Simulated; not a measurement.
**The first electron to leave Os⁶⁺**

Os⁶⁺ stands in [Xe] 4f14 5d2. From which sub-shell is an electron easiest to take? Each removal is a run of its own. The parent's configuration is the lowest that an earlier search found at this level.

Method: scalar-relativistic Kohn-Sham, PBEsol, spin-polarised, spherical densities, finite nucleus; open shells are filled with parallel spins first. Code: a radial shooting solver on a logarithmic mesh, Libxc functionals.

3 further runs of the same task are left out: 3 set aside as unsound or not needed.

### Step 1. The system

| Item | Value |
| --- | --- |
| element | osmium (Z = 76) |
| charge | +6 |
| electrons | 70 |
| configuration | [Xe] 4f14 5d2 |
| nuclear rms radius | 5.4126 fm |

Outer shells as boxes (Hund's rule):

Os⁶⁺
```
[Xe] core
4f [↑↓][↑↓][↑↓][↑↓][↑↓][↑↓][↑↓]
5d [↑ ][↑ ][  ][  ][  ]
```

In the logs a row gives level, spin channel, occupation and eigenvalue; Etot, Ekin, Encl (electron-nucleus), Eh (Hartree) and Exc are energies, all in hartree; err is the last residual, it the number of iterations.

### Step 2. The parent, Os⁶⁺

From an earlier run at this level the parent has E = -17237.671475 hartree and these outer levels (eV):

| level | occupation | energy (eV) |
| --- | --- | --- |
| 5s up | 1 | -170.44 |
| 5s down | 1 | -169.07 |
| 4f up | 7 | -132.09 |
| 4f down | 7 | -131.78 |
| 5p up | 3 | -128.37 |
| 5p down | 3 | -126.64 |
| 5d up | 2 | -78.165 |
| 5d down | 0 | -76.076 |

### Step 3. Remove 5d: [Xe] 4f14 5d1

The run's settings:

```text
Z 76
configuration [Xe] 4f14 5d1
relativity scalar-relativistic
functional pbe_sol,pbe_sol
spin polarised
nucleus finite rms 5.4126 fm
c 137.035999084
```

Standard output:

```text
1s      1   1.0000       -2716.48266872
2s      1   1.0000        -476.19127009
2p      1   3.0000        -415.29560235
3s      1   1.0000        -113.60224106
3p      1   3.0000         -95.71302479
3d      1   5.0000         -75.68902770
4s      1   1.0000         -26.82308809
4p      1   3.0000         -20.95137610
4d      1   5.0000         -13.65263777
4f      1   7.0000          -5.53133443
5s      1   1.0000          -6.90220986
5p      1   3.0000          -5.33269253
5d      1   1.0000          -3.43284441
1s      2   1.0000       -2716.48273664
2s      2   1.0000        -476.18796132
2p      2   3.0000        -415.29291582
3s      2   1.0000        -113.60098535
3p      2   3.0000         -95.71163754
3d      2   5.0000         -75.68667833
4s      2   1.0000         -26.81997203
4p      2   3.0000         -20.94837620
4d      2   5.0000         -13.64900905
4f      2   7.0000          -5.52504708
5s      2   1.0000          -6.87419708
5p      2   3.0000          -5.29743367
5d      2   0.0000          -3.39048340
Etot -17234.521483767134
Ekin 19094.08264168183
Encl -42460.011648576445
Eh 6461.355969917925
Exc -329.94844679044434
err 6.309891389033389e-09
it 15
```

E − E(parent) = 85.716 eV.

### Step 4. Remove 5p: [Kr] 4d10 4f14 5s2 5p5 5d2

Input: that of step 3 with these lines changed.

```diff
@@ -1,3 +1,3 @@
 Z 76
-configuration [Xe] 4f14 5d1
+configuration [Kr] 4d10 4f14 5s2 5p5 5d2
 relativity scalar-relativistic
```

Standard output:

```text
1s      1   1.0000       -2716.62205851
2s      1   1.0000        -476.30588279
2p      1   3.0000        -415.41253107
3s      1   1.0000        -113.70986658
3p      1   3.0000         -95.82116470
3d      1   5.0000         -75.79677845
4s      1   1.0000         -26.93326308
4p      1   3.0000         -21.06173174
4d      1   5.0000         -13.76306616
4f      1   7.0000          -5.64124910
5s      1   1.0000          -7.00899048
5p      1   3.0000          -5.43255419
5d      1   2.0000          -3.51550098
1s      2   1.0000       -2716.61736693
2s      2   1.0000        -476.29647965
2p      2   3.0000        -415.40302955
3s      2   1.0000        -113.70436371
3p      2   3.0000         -95.81496674
3d      2   5.0000         -75.78863751
4s      2   1.0000         -26.92135417
4p      2   3.0000         -21.04962256
4d      2   5.0000         -13.74821964
4f      2   7.0000          -5.61664015
5s      2   1.0000          -6.91213073
5p      2   2.0000          -5.32052271
5d      2   0.0000          -3.39600335
Etot -17232.688864048505
Ekin 19092.022414571988
Encl -42449.19279164816
Eh 6454.319167479226
Exc -329.8376544515583
err 1.3464877571448449e-08
it 14
```

E − E(parent) = 135.58 eV.

### Step 5. Remove 4f: [Xe] 4f13 5d2

The run's settings:

```text
Z 76
configuration [Xe] 4f13 5d2
relativity scalar-relativistic
functional pbe_sol,pbe_sol
spin polarised
nucleus finite rms 5.4126 fm
c 137.035999084
```

Standard output:

```text
1s      1   1.0000       -2716.93432135
2s      1   1.0000        -476.68134923
2p      1   3.0000        -415.77985076
3s      1   1.0000        -114.16553663
3p      1   3.0000         -96.27534675
3d      1   5.0000         -76.24343398
4s      1   1.0000         -27.33395463
4p      1   3.0000         -21.44485704
4d      1   5.0000         -14.12759707
4f      1   7.0000          -5.98067519
5s      1   1.0000          -7.11954586
5p      1   3.0000          -5.51252963
5d      1   2.0000          -3.55908403
1s      2   1.0000       -2716.93441977
2s      2   1.0000        -476.67321224
2p      2   3.0000        -415.77326579
3s      2   1.0000        -114.13724774
3p      2   3.0000         -96.24653592
3d      2   5.0000         -76.21854573
4s      2   1.0000         -27.28301013
4p      2   3.0000         -21.39571539
4d      2   5.0000         -14.07841186
4f      2   6.0000          -5.92757497
5s      2   1.0000          -7.04885374
5p      2   3.0000          -5.43326578
5d      2   0.0000          -3.47308123
Etot -17232.29024490175
Ekin 19092.251100929218
Encl -42426.24698345851
Eh 6430.907263805864
Exc -329.20162617831824
err 7.877604779287742e-09
it 15
```

E − E(parent) = 146.43 eV.

### Step 6. Remove 5s: [Kr] 4d10 4f14 5s1 5p6 5d2

Input: that of step 5 with these lines changed.

```diff
@@ -1,3 +1,3 @@
 Z 76
-configuration [Xe] 4f13 5d2
+configuration [Kr] 4d10 4f14 5s1 5p6 5d2
 relativity scalar-relativistic
```

Standard output:

```text
1s      1   1.0000       -2716.68836870
2s      1   1.0000        -476.36955719
2p      1   3.0000        -415.47479112
3s      1   1.0000        -113.77264519
3p      1   3.0000         -95.88365447
3d      1   5.0000         -75.85951265
4s      1   1.0000         -26.99731415
4p      1   3.0000         -21.12580044
4d      1   5.0000         -13.82677571
4f      1   7.0000          -5.70203676
5s      1   1.0000          -7.04817674
5p      1   3.0000          -5.46322315
5d      1   2.0000          -3.53377479
1s      2   1.0000       -2716.68151295
2s      2   1.0000        -476.35839545
2p      2   3.0000        -415.46495964
3s      2   1.0000        -113.76575624
3p      2   3.0000         -95.87642862
3d      2   5.0000         -75.85036320
4s      2   1.0000         -26.98329735
4p      2   3.0000         -21.11098972
4d      2   5.0000         -13.80813493
4f      2   7.0000          -5.67294782
5s      2   0.0000          -6.94811035
5p      2   3.0000          -5.35346379
5d      2   0.0000          -3.42320599
Etot -17231.096016715564
Ekin 19089.682628305156
Encl -42441.375957982964
Eh 6450.328943016868
Exc -329.7316300546226
err 8.295744252805137e-09
it 15
```

E − E(parent) = 178.93 eV.

### Step 7. Results

| case | final configuration | Δ-SCF (eV) | −ε of the level emptied (eV) |
| --- | --- | --- | --- |
| remove 5d | [Xe] 4f14 5d1 | 85.716 | 78.165 |
| remove 5p | [Kr] 4d10 4f14 5s2 5p5 5d2 | 135.58 | 126.64 |
| remove 4f | [Xe] 4f13 5d2 | 146.43 | 131.78 |
| remove 5s | [Kr] 4d10 4f14 5s1 5p6 5d2 | 178.93 | 169.07 |

The 5d electron leaves first, at 85.716 eV; the next cheapest, 5p, costs 135.58 eV. 5d is also the highest occupied level of the parent. NIST lists 85 eV (theoretical), between the same two configurations. Open shells are spherical and high-spin; term and fine-structure splittings are not resolved. Spin-orbit splitting is averaged out at the scalar-relativistic level.

Timing: 5 timed runs behind this took 0.33 to 0.34 s of wall time each (median 0.34 s), on one thread (processor not recorded).
